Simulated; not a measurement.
# Ta3Ru: other elements on the same sites, part 3 of 4

What happens to the structure of Ta3Ru under Ta → V; Ru → Si? Each swap replaces an element on all its sites; cell and atoms are relaxed again.

DFT r2SCAN, scalar-relativistic, plane waves, PAW. The steps go on from the part before.

## Step 7: Quick check of gap, pressure and forces (Ta3Si)

Contents of input.yaml:

```yaml
crystal:
  lattice:
    - [0.0, 3.0949032638, 3.0949032638]
    - [3.0949032638, 0.0, 3.0949032638]
    - [3.0949032638, 3.0949032638, 0.0]
  atoms:
    - { symbol: Ta, position: [0.25, 0.25, 0.25] }
    - { symbol: Ta, position: [0.75, 0.75, 0.75] }
    - { symbol: Ta, position: [0.5, 0.5, 0.5] }
    - { symbol: Si, position: [0.0, 0.0, 0.0] }
basis:
  ecutwfc: 500
kpoints:
  mp_grid: { grid: [6, 6, 6] }
hamiltonian:
  xc: r2scan
scf:
  occupations: { method: gaussian, width: 0.1 }
output:
  forces: true
  stress: true
  eigenvalues: true
```

Launch:

```
$ dft run input.yaml --threads 1 --pin off --max-ram 2560MiB --backend cpu --events-out ev --progress --plain --runs-dir out
```

Log, shortened:

```text
[...]
SCF converged after 6 iterations
Free energy (F): -30471.578611 eV
[...]
E sigma→0 (E₀):  -30471.570845 eV
Entropy (-TS):   -0.015532 eV (-3.883 meV/atom)
Fermi energy:    20.233348 eV
[...]
--- Forces (eV/Å), atoms counted from 1 ---
  atom   1  Ta    -0.00000000     0.00000000    -0.00000000
  atom   2  Ta     0.00000000     0.00000000    -0.00000000
  atom   3  Ta     0.00000000     0.00000000     0.00000000
  atom   4  Si    -0.00000000     0.00000000     0.00000000
[...]
--- Stress (GPa, compression-positive) ---
       28.650281       0.000000       0.000000
        0.000000      28.650281      -0.000000
        0.000000      -0.000000      28.650281
  P = ⅓ Tr σ = 28.6503 GPa (286.503 kbar)
--- Band table (eV; the first three rows and the last of 16) ---
[... band rows left out ...]
[...]
```

Wall time 2.1 s (1 thread of Intel Xeon 6975P-C (Granite Rapids), shared host); peak memory 0.53 GiB.

The probe gives pressure 28.7 GPa, largest force 0.00 eV/Å, gap on this mesh none (metal). With stress or forces this large, a rough relaxation on a coarse mesh goes ahead of the careful one.

## Step 8: Rough relaxation on the coarse mesh (Ta3Si)

input.yaml: that of step 7 with these lines changed.

```diff
@@ -22 +22,6 @@
   eigenvalues: true
+relax:
+  adjacent_minimum: "off"
+  f_tol: 0.05
+  max_steps: 60
+  cell: { stress_tol: 0.5 }
```

Launch:

```
$ dft run input.yaml --threads 1 --pin off --max-ram 2560MiB --backend cpu --events-out ev --progress --plain --runs-dir out
```

Log:

```text
Warning: RAYON_NUM_THREADS=1 ignored (pool sized by the plan → 1); use --threads N
[... 2 set-up lines as earlier in the session ...]
Pseudopotential: Ta, paw, valence charge 13, recommended cutoff 500 eV (meta_gga), Ta.paw
Pseudopotential: Si, paw, valence charge 4, recommended cutoff 500 eV (meta_gga), Si.paw
[... 6 set-up lines as earlier in the session ...]
Crystal: 4 atoms, lattice volume = 59.289 Å³
Basis set: ecut = 500 eV, 1459 PW (Γ), exchange–correlation on 128×128×128 points (64 copies of the dense FFT grid, shifted against one another)
Bands: 26, of which v1, the nominal top of the filled ones, is band 22 counted from 1 (21 counted from 0)
[... 1 set-up line as earlier in the session ...]
Space group: Fm-3m (ITA 225), of the structure as read, at distance tolerance 3.9e-5 Å
k-points: 16 of 216
Non-local potential: Ta, projectors of the file, l = 0: 3, l = 1: 2, l = 2: 2, l = 3: 1
Non-local potential: Si, projectors of the file, l = 0: 2, l = 1: 2, l = 2: 2
[... 1 set-up line as earlier in the session ...]
PAW frozen core: Ta, regenerated for the run's functional (the file was generated under x = pbe(κ = 0.804, μ = 0.2195149727645171), c = pbe(β = 0.06672455060314922))
PAW frozen core: Si, regenerated for the run's functional (the file was generated under x = pbe(κ = 0.804, μ = 0.2195149727645171), c = pbe(β = 0.06672455060314922))
PAW one-centre angular grid: Ta, 590 points (default); XC on 160 Gauss nodes
PAW one-centre angular grid: Si, 302 points (default); XC on 160 Gauss nodes
[... 3 set-up lines as earlier in the session ...]
SCF iter   1: F=—  HF=-30471.467606 eV  |F-HF|=—  |Δ(HF+E_count)|=         —  Δρ=1.43e-2  dr2=1.76e-1  dr2_τ=1.19e-1  ethr=1.77e-3  ⟨swp⟩=5.4  Hψ=1825  notcnv=0
preconditioner: auto → Kerker (q_TF=auto, 2.586 Å⁻¹)  [metal: Δε(μ)=0.037 eV  Ē_g=5.746 eV  σ=0.100 eV  W_gap=0.20  n_scr=14 (ndim 8)  ℏωp=21.0 eV  f_vac=0.000  D(μ)=3.49/eV (n_scr^D=26)]
SCF iter   2: F=—  HF=-30471.576696 eV  |F-HF|=—  |Δ(HF+E_count)|=   1.09e-1  Δρ=7.61e-3  dr2=2.98e-2  dr2_τ=3.40e-3  ethr=4.10e-4  ⟨swp⟩=2.4  Hψ=727  notcnv=0  defer=8
SCF iter   3: F=—  HF=-30471.578355 eV  |F-HF|=—  |Δ(HF+E_count)|=   1.66e-3  Δρ=2.08e-3  dr2=2.01e-3  dr2_τ=3.50e-4  ethr=6.93e-5  ⟨swp⟩=2.0  Hψ=552  notcnv=0  defer=8
SCF iter   4: F=—  HF=-30471.578599 eV  |F-HF|=—  |Δ(HF+E_count)|=   2.44e-4  Δρ=3.70e-4  dr2=6.72e-5  dr2_τ=8.10e-6  ethr=4.66e-6  ⟨swp⟩=2.0  Hψ=559  notcnv=0  defer=8
SCF iter   5: F=—  HF=-30471.578610 eV  |F-HF|=—  |Δ(HF+E_count)|=   1.10e-5  Δρ=7.68e-5  dr2=2.93e-6  dr2_τ=2.07e-7  ethr=1.56e-7  ⟨swp⟩=2.0  Hψ=556  notcnv=0  defer=8
SCF iter   6: F=-30471.578611 eV  HF=-30471.578611 eV  |F-HF|=2.60e-8  |Δ(HF+E_count)|=   5.12e-7  Δρ=1.16e-5  dr2=8.60e-8  dr2_τ=1.64e-8  ethr=2.33e-10  ⟨swp⟩=6.9  Hψ=2145  notcnv=0
SCF 1 converged in 6 iterations: F = -30471.578611 eV  dr2 = 8.60e-8
relax step   1: F+E_penalty+E_count = -30471.57861077 eV  Δ(F+E_penalty+E_count) = +0.000e0 eV  max|allowed force component| = 2.776e-17 eV/Å  Δτ_max = 0.0000 Å  P = +28.650 GPa  Ω = 59.289 Å³  (6 SCF iters, dr2 threshold 1.00e-7 eV, accepted)
Crystal: 4 atoms, lattice volume = 68.389 Å³
Basis set: ecut = 500 eV, 1807 PW (Γ), exchange–correlation on 128×128×128 points (64 copies of the dense FFT grid, shifted against one another)
[... 2 set-up lines as earlier in the session ...]
iter 1 solved again at ethr=1.55e-4 eV; its pass at ethr=3.10e-3 eV (dr2=6.68e-2 eV) is discarded
SCF iter   1: F=—  HF=-30471.026727 eV  |F-HF|=—  |Δ(HF+E_count)|=         —  Δρ=7.01e-3  dr2=6.68e-2  dr2_τ=8.28e-1  ethr=1.55e-4  ⟨swp⟩=1.0  Hψ=2690  notcnv=0
preconditioner: auto → Kerker (q_TF=auto, 2.525 Å⁻¹)  [metal: Δε(μ)=0.023 eV  Ē_g=5.160 eV  σ=0.100 eV  W_gap=0.13  n_scr=14 (ndim 8)  ℏωp=19.6 eV  f_vac=0.000  D(μ)=3.36/eV (n_scr^D=26)]
SCF iter   2: F=—  HF=-30472.096749 eV  |F-HF|=—  |Δ(HF+E_count)|=    1.07e0  Δρ=3.66e-3  dr2=5.15e-3  dr2_τ=6.31e-4  ethr=1.55e-4  ⟨swp⟩=2.0  Hψ=807  notcnv=0
SCF iter   3: F=—  HF=-30472.099670 eV  |F-HF|=—  |Δ(HF+E_count)|=   2.92e-3  Δρ=1.63e-3  dr2=9.44e-4  dr2_τ=1.92e-4  ethr=1.20e-5  ⟨swp⟩=2.4  Hψ=701  notcnv=0
SCF iter   4: F=—  HF=-30472.100245 eV  |F-HF|=—  |Δ(HF+E_count)|=   5.75e-4  Δρ=2.61e-4  dr2=2.42e-5  dr2_τ=4.26e-6  ethr=2.20e-6  ⟨swp⟩=3.0  Hψ=758  notcnv=0
SCF iter   5: F=—  HF=-30472.100264 eV  |F-HF|=—  |Δ(HF+E_count)|=   1.92e-5  Δρ=8.59e-5  dr2=6.41e-6  dr2_τ=1.14e-6  ethr=5.62e-8  ⟨swp⟩=2.0  Hψ=554  notcnv=0
SCF iter   6: F=—  HF=-30472.100264 eV  |F-HF|=—  |Δ(HF+E_count)|=   1.42e-7  Δρ=3.15e-5  dr2=1.22e-6  dr2_τ=2.87e-8  ethr=1.49e-8  ⟨swp⟩=2.0  Hψ=546  notcnv=0
SCF iter   7: F=-30472.100264 eV  HF=-30472.100264 eV  |F-HF|=1.08e-7  |Δ(HF+E_count)|=   1.80e-7  Δρ=1.13e-5  dr2=1.67e-7  dr2_τ=2.97e-9  ethr=9.30e-10  ⟨swp⟩=6.6  Hψ=1653  notcnv=0
SCF 2 converged in 7 iterations: F = -30472.100264 eV  dr2 = 1.67e-7
relax step   2: F+E_penalty+E_count = -30472.10026416 eV  Δ(F+E_penalty+E_count) = -5.217e-1 eV  max|allowed force component| = 1.538e-16 eV/Å  Δτ_max = 0.0000 Å  P = -6.206 GPa  Ω = 68.389 Å³  energy of the carried Pulay correction = -2.532e-3 eV  (7 SCF iters, dr2 threshold 4.00e-7 eV, accepted)
Crystal: 4 atoms, lattice volume = 66.571 Å³
Basis set: ecut = 500 eV, 1687 PW (Γ), exchange–correlation on 128×128×128 points (64 copies of the dense FFT grid, shifted against one another)
iter 1 solved again at ethr=4.47e-6 eV; its pass at ethr=3.10e-3 eV (dr2=1.92e-3 eV) is discarded
SCF iter   1: F=—  HF=-30472.106805 eV  |F-HF|=—  |Δ(HF+E_count)|=         —  Δρ=1.25e-3  dr2=1.83e-3  dr2_τ=2.64e-2  ethr=4.47e-6  ⟨swp⟩=2.4  Hψ=2535  notcnv=0
preconditioner: auto → Kerker (q_TF=auto, 2.537 Å⁻¹)  [metal: Δε(μ)=0.040 eV  Ē_g=5.283 eV  σ=0.100 eV  W_gap=0.22  n_scr=14 (ndim 8)  ℏωp=19.8 eV  f_vac=0.000  D(μ)=3.06/eV (n_scr^D=26)]
SCF iter   2: F=—  HF=-30472.142671 eV  |F-HF|=—  |Δ(HF+E_count)|=   3.59e-2  Δρ=7.00e-4  dr2=2.76e-4  dr2_τ=3.38e-5  ethr=4.25e-6  ⟨swp⟩=2.1  Hψ=762  notcnv=0
SCF iter   3: F=—  HF=-30472.142800 eV  |F-HF|=—  |Δ(HF+E_count)|=   1.29e-4  Δρ=2.39e-4  dr2=2.51e-5  dr2_τ=1.25e-5  ethr=6.41e-7  ⟨swp⟩=2.0  Hψ=563  notcnv=0
SCF iter   4: F=—  HF=-30472.142808 eV  |F-HF|=—  |Δ(HF+E_count)|=   8.03e-6  Δρ=6.59e-5  dr2=2.07e-6  dr2_τ=6.74e-7  ethr=5.84e-8  ⟨swp⟩=2.1  Hψ=582  notcnv=0
SCF iter   5: F=-30472.142808 eV  HF=-30472.142808 eV  |F-HF|=2.38e-8  |Δ(HF+E_count)|=   6.98e-7  Δρ=1.86e-5  dr2=1.54e-7  dr2_τ=1.22e-8  ethr=9.30e-10  ⟨swp⟩=7.3  Hψ=1954  notcnv=0
SCF 3 converged in 5 iterations: F = -30472.142808 eV  dr2 = 1.54e-7
relax step   3: F+E_penalty+E_count = -30472.14280840 eV  Δ(F+E_penalty+E_count) = -4.254e-2 eV  max|allowed force component| = 1.654e-16 eV/Å  Δτ_max = 0.0000 Å  P = -1.059 GPa  Ω = 66.571 Å³  energy of the carried Pulay correction = -2.055e-3 eV  (5 SCF iters, dr2 threshold 4.00e-7 eV, accepted)
Crystal: 4 atoms, lattice volume = 66.233 Å³
iter 1 solved again at ethr=1.33e-7 eV; its pass at ethr=3.10e-3 eV (dr2=5.74e-5 eV) is discarded
SCF iter   1: F=—  HF=-30472.142714 eV  |F-HF|=—  |Δ(HF+E_count)|=         —  Δρ=2.34e-4  dr2=6.07e-5  dr2_τ=9.54e-4  ethr=1.33e-7  ⟨swp⟩=3.3  Hψ=2472  notcnv=0
preconditioner: auto → Kerker (q_TF=auto, 2.539 Å⁻¹)  [metal: Δε(μ)=0.042 eV  Ē_g=5.312 eV  σ=0.100 eV  W_gap=0.23  n_scr=14 (ndim 8)  ℏωp=19.9 eV  f_vac=0.000  D(μ)=3.04/eV (n_scr^D=26)]
SCF iter   2: F=—  HF=-30472.144025 eV  |F-HF|=—  |Δ(HF+E_count)|=   1.31e-3  Δρ=1.34e-4  dr2=8.56e-6  dr2_τ=1.12e-6  ethr=1.33e-7  ⟨swp⟩=2.3  Hψ=766  notcnv=0
SCF iter   3: F=—  HF=-30472.144030 eV  |F-HF|=—  |Δ(HF+E_count)|=   4.84e-6  Δρ=4.95e-5  dr2=8.54e-7  dr2_τ=4.00e-7  ethr=1.99e-8  ⟨swp⟩=2.0  Hψ=564  notcnv=0
SCF iter   4: F=-30472.144030 eV  HF=-30472.144030 eV  |F-HF|=1.72e-8  |Δ(HF+E_count)|=   4.87e-7  Δρ=1.32e-5  dr2=6.73e-8  dr2_τ=2.58e-8  ethr=9.30e-10  ⟨swp⟩=6.8  Hψ=1716  notcnv=0
SCF 4 converged in 4 iterations: F = -30472.144030 eV  dr2 = 6.73e-8
relax step   4: F+E_penalty+E_count = -30472.14403015 eV  Δ(F+E_penalty+E_count) = -1.222e-3 eV  max|allowed force component| = 2.035e-16 eV/Å  Δτ_max = 0.0000 Å  P = -0.010 GPa  Ω = 66.233 Å³  energy of the carried Pulay correction = -1.965e-3 eV  (4 SCF iters, dr2 threshold 4.00e-7 eV, accepted)
Basis set: ecut = 500 eV, 1687 PW (Γ), exchange–correlation on 144×144×144 points (64 copies of the dense FFT grid, shifted against one another)
[... 1 set-up line as earlier in the session ...]
iter 1 solved again at ethr=3.13e-8 eV; its pass at ethr=3.10e-3 eV (dr2=1.35e-5 eV) is discarded
SCF iter   1: F=—  HF=-30472.146407 eV  |F-HF|=—  |Δ(HF+E_count)|=         —  Δρ=2.83e-4  dr2=5.00e-6  dr2_τ=4.80e-5  ethr=3.13e-8  ⟨swp⟩=3.6  Hψ=3104  notcnv=0
preconditioner: auto → Kerker (q_TF=auto, 2.539 Å⁻¹)  [metal: Δε(μ)=0.042 eV  Ē_g=5.313 eV  σ=0.100 eV  W_gap=0.23  n_scr=14 (ndim 8)  ℏωp=19.9 eV  f_vac=0.000  D(μ)=3.03/eV (n_scr^D=26)]
SCF iter   2: F=—  HF=-30472.146440 eV  |F-HF|=—  |Δ(HF+E_count)|=   3.24e-5  Δρ=1.49e-4  dr2=1.42e-6  dr2_τ=2.96e-6  ethr=1.16e-8  ⟨swp⟩=2.1  Hψ=712  notcnv=0
SCF iter   3: F=—  HF=-30472.146447 eV  |F-HF|=—  |Δ(HF+E_count)|=   7.06e-6  Δρ=4.45e-6  dr2=3.38e-9  dr2_τ=3.49e-9  ethr=9.30e-12  ⟨swp⟩=4.9  Hψ=2206  notcnv=0
SCF iter   4: F=-30472.146447 eV  HF=-30472.146447 eV  |F-HF|=1.49e-9  |Δ(HF+E_count)|=   1.42e-8  Δρ=1.28e-6  dr2=4.67e-10  dr2_τ=2.17e-10  ethr=7.87e-12  ⟨swp⟩=3.0  Hψ=1599  notcnv=0
SCF 5 converged in 4 iterations: F = -30472.146447 eV  dr2 = 4.67e-10
relax step   5: F+E_penalty+E_count = -30472.14644678 eV  Δ(F+E_penalty+E_count) = -2.417e-3 eV  max|allowed force component| = 1.665e-16 eV/Å  Δτ_max = 0.0000 Å  P = +0.014 GPa  Ω = 66.233 Å³  stress off target by 1.35e-2 GPa  SCF on the basis re-selected at this cell (its energy is not comparable with the rows above)  (4 SCF iters)
basis re-selected at this cell: Δ(F+E_penalty+E_count) = -2.417e-3 eV, ΔP = +0.024 GPa vs the last step (what re-selecting the basis moved, of the pressure what is left beyond the Pulay correction that the steps carried, after the strain that the cell walked since its last selection, with what the two solves' SCF thresholds leave and, on support functions, any second-order correction that the steps lacked; it is no measure of the basis error at this ecutwfc). The dense FFT grid was sized anew with the basis: this SCF ran on 36×36×36 points, the steps before it on 32×32×32, so part of this shift can come from that change (see relax.cell in the input reference). This SCF's stress stands 1.35e-2 GPa from its target on what of the cell is left free (relax.cell.stress_tol is 5.00e-1 GPa) and its largest allowed force component is 1.67e-16 eV/Å (relax.f_tol is 5.00e-2 eV/Å): within both
SCF converged after 4 iterations
Free energy (F): -30472.146447 eV
Harris-Foulkes:  -30472.146447 eV  (|F-HF|=1.49e-9)
Internal energy: -30472.131274 eV  (E = F + TS)
E sigma→0 (E₀):  -30472.138861 eV
Entropy (-TS):   -0.015172 eV (-3.793 meV/atom)
Fermi energy:    17.913625 eV
--- Per-component energies (eV) ---
  E_band       = -344.276257
  E_kinetic    = 1148.826241
  E_local      = -1904.306126  (includes V_loc(G=0)·N_el)
  E_nonlocal   = 69.555873
  E_hartree    = 695.621812
  E_xc         = -667.067709
  E_vxc        = -719.759208  (∫ρ·V_xc dr)
  E_paw        = -25789.712090  (= ΣΔE_a)
  E_vpaw       = -365.786250  (= ΣTr[D̂ρ^β])
  E_aug_tail   = 0.000251  (compensation charges beyond the density's cutoff)
  E_vtau       = 35.950029  (kinetic-family band-sum trace: ∫τ·v_τ [+ j·A + Jᵃ·Aᵃ] dr)
  E_ewald      = -4022.704252
  E_core_change = -2.345274  (= ΣΔE_core)
  E_smearing   = -0.015172  (= −TS)
  E_closure    = 0.000000  (closes the sum)
  Σ components = -30472.146447   (vs F -30472.146447, Δ=0.00e0)
--- Forces (eV/Å), atoms counted from 1 ---
  atom   1  Ta     0.00000000     0.00000000     0.00000000
  atom   2  Ta    -0.00000000    -0.00000000    -0.00000000
  atom   3  Ta     0.00000000    -0.00000000    -0.00000000
  atom   4  Si     0.00000000    -0.00000000     0.00000000
  max |Σ_I F_I| component: 1.85e-17 eV/Å
--- Stress (GPa, compression-positive) ---
        0.013525      -0.000000      -0.000000
       -0.000000       0.013525      -0.000000
       -0.000000      -0.000000       0.013525
  P = ⅓ Tr σ = 0.0135 GPa (0.135 kbar)
--- Band table (eV; the first three rows and the last of 16) ---
  k-point 0: bands = ["-51.5000", "-51.4416", "-50.8505", "-17.5197", "-17.5197", "-17.5197", "-17.5149", "-17.5149", "-17.5149", "-16.6482", "-16.6482", "-16.6482", "6.6397", "13.7160", "13.7160", "13.7160", "14.0013", "14.0013", "16.9483", "16.9483", "16.9483", "18.1569", "20.7126", "20.7126", "20.7126", "22.6159"]
  k-point 1: bands = ["-51.4939", "-51.4443", "-50.8542", "-17.6364", "-17.5952", "-17.5952", "-17.4521", "-17.4521", "-17.3729", "-16.6796", "-16.6351", "-16.6351", "7.0280", "13.0516", "13.4308", "13.4308", "14.7433", "14.7433", "16.4208", "16.8224", "16.8224", "19.2937", "19.8303", "20.0277", "20.0277", "22.4180"]
  k-point 2: bands = ["-51.4795", "-51.4516", "-50.8619", "-17.6572", "-17.6572", "-17.6507", "-17.4153", "-17.4153", "-17.3475", "-16.7020", "-16.6087", "-16.6087", "7.9917", "11.9742", "13.4324", "13.4324", "15.5759", "15.7561", "15.7561", "16.6929", "16.6929", "18.5361", "18.8750", "18.8750", "20.6961", "21.7522"]
  k-point 15: bands = ["-51.4645", "-51.4579", "-50.8713", "-17.8805", "-17.7513", "-17.5736", "-17.4700", "-17.2440", "-17.2275", "-16.7520", "-16.6036", "-16.5582", "8.9090", "11.9780", "12.8105", "13.9371", "14.6563", "15.9255", "16.0986", "16.5899", "17.1838", "18.1597", "18.2806", "19.7367", "20.1188", "20.8523"]
--- Relaxed structure (4 steps of the walk, 4 accepted, 1 SCFs on fresh bases) ---
  F+E_penalty+E_count = -30472.14644678 eV   max|allowed force component| = 1.665e-16 eV/Å   (the final SCF, on the basis selected at the relaxed cell)
  cell:  # Å, volume = 66.2329 Å³
    - [3.439376235431705e-34, 3.2113035048785155, 3.2113035048785155]
    - [3.2113035048785155, 4.394758265145265e-34, 3.2113035048785155]
    - [3.2113035048785155, 3.2113035048785155, 1.0827665569903126e-34]
  atoms:
    - { symbol: Ta, position: [0.25, 0.25, 0.25] }
    - { symbol: Ta, position: [0.7500000000000001, 0.7500000000000001, 0.7500000000000001] }
    - { symbol: Ta, position: [0.5, 0.5, 0.5] }
    - { symbol: Si, position: [3.988373796200291e-34, -9.168256286049321e-35, -2.1545199703583876e-34] }
```

Wall time 10 s (1 thread of Intel Xeon 6975P-C (Granite Rapids), shared host); peak memory 0.6 GiB.

Relaxation path:

```
step  E - E(step 1) (eV/cell)  largest force component (eV/Å)  pressure (GPa)  volume (Å³)
   1                   0.0000                          0.0000           28.65        59.29
   2                  -0.5217                          0.0000           -6.21        68.39
   3                  -0.5642                          0.0000           -1.06        66.57
   4                  -0.5654                          0.0000           -0.01        66.23
   5                  -0.5678                          0.0000            0.01        66.23
```

Step 1 is the start. Step 5 repeats the geometry before it on a plane-wave basis chosen anew for that cell, so its energy need not be comparable with the rows above.

Lengths and angles in the start's conventional setting:

|  | before | after | change |
| --- | --- | --- | --- |
| a (Å) | 6.190 | 6.423 | +3.8 % |
| b (Å) | 6.190 | 6.423 | +3.8 % |
| c (Å) | 6.190 | 6.423 | +3.8 % |
| volume (Å³/atom) | 14.82 | 16.56 | +11.7 % |
| shortest distance (Å) | 2.680 | 2.781 | +3.8 % |
| space group (0.01 Å) | Fm-3m | Fm-3m | same |

The run keeps the 48 symmetry operations of the start, so it could not have lowered the symmetry.

(Part 3 of 4 ends here.)
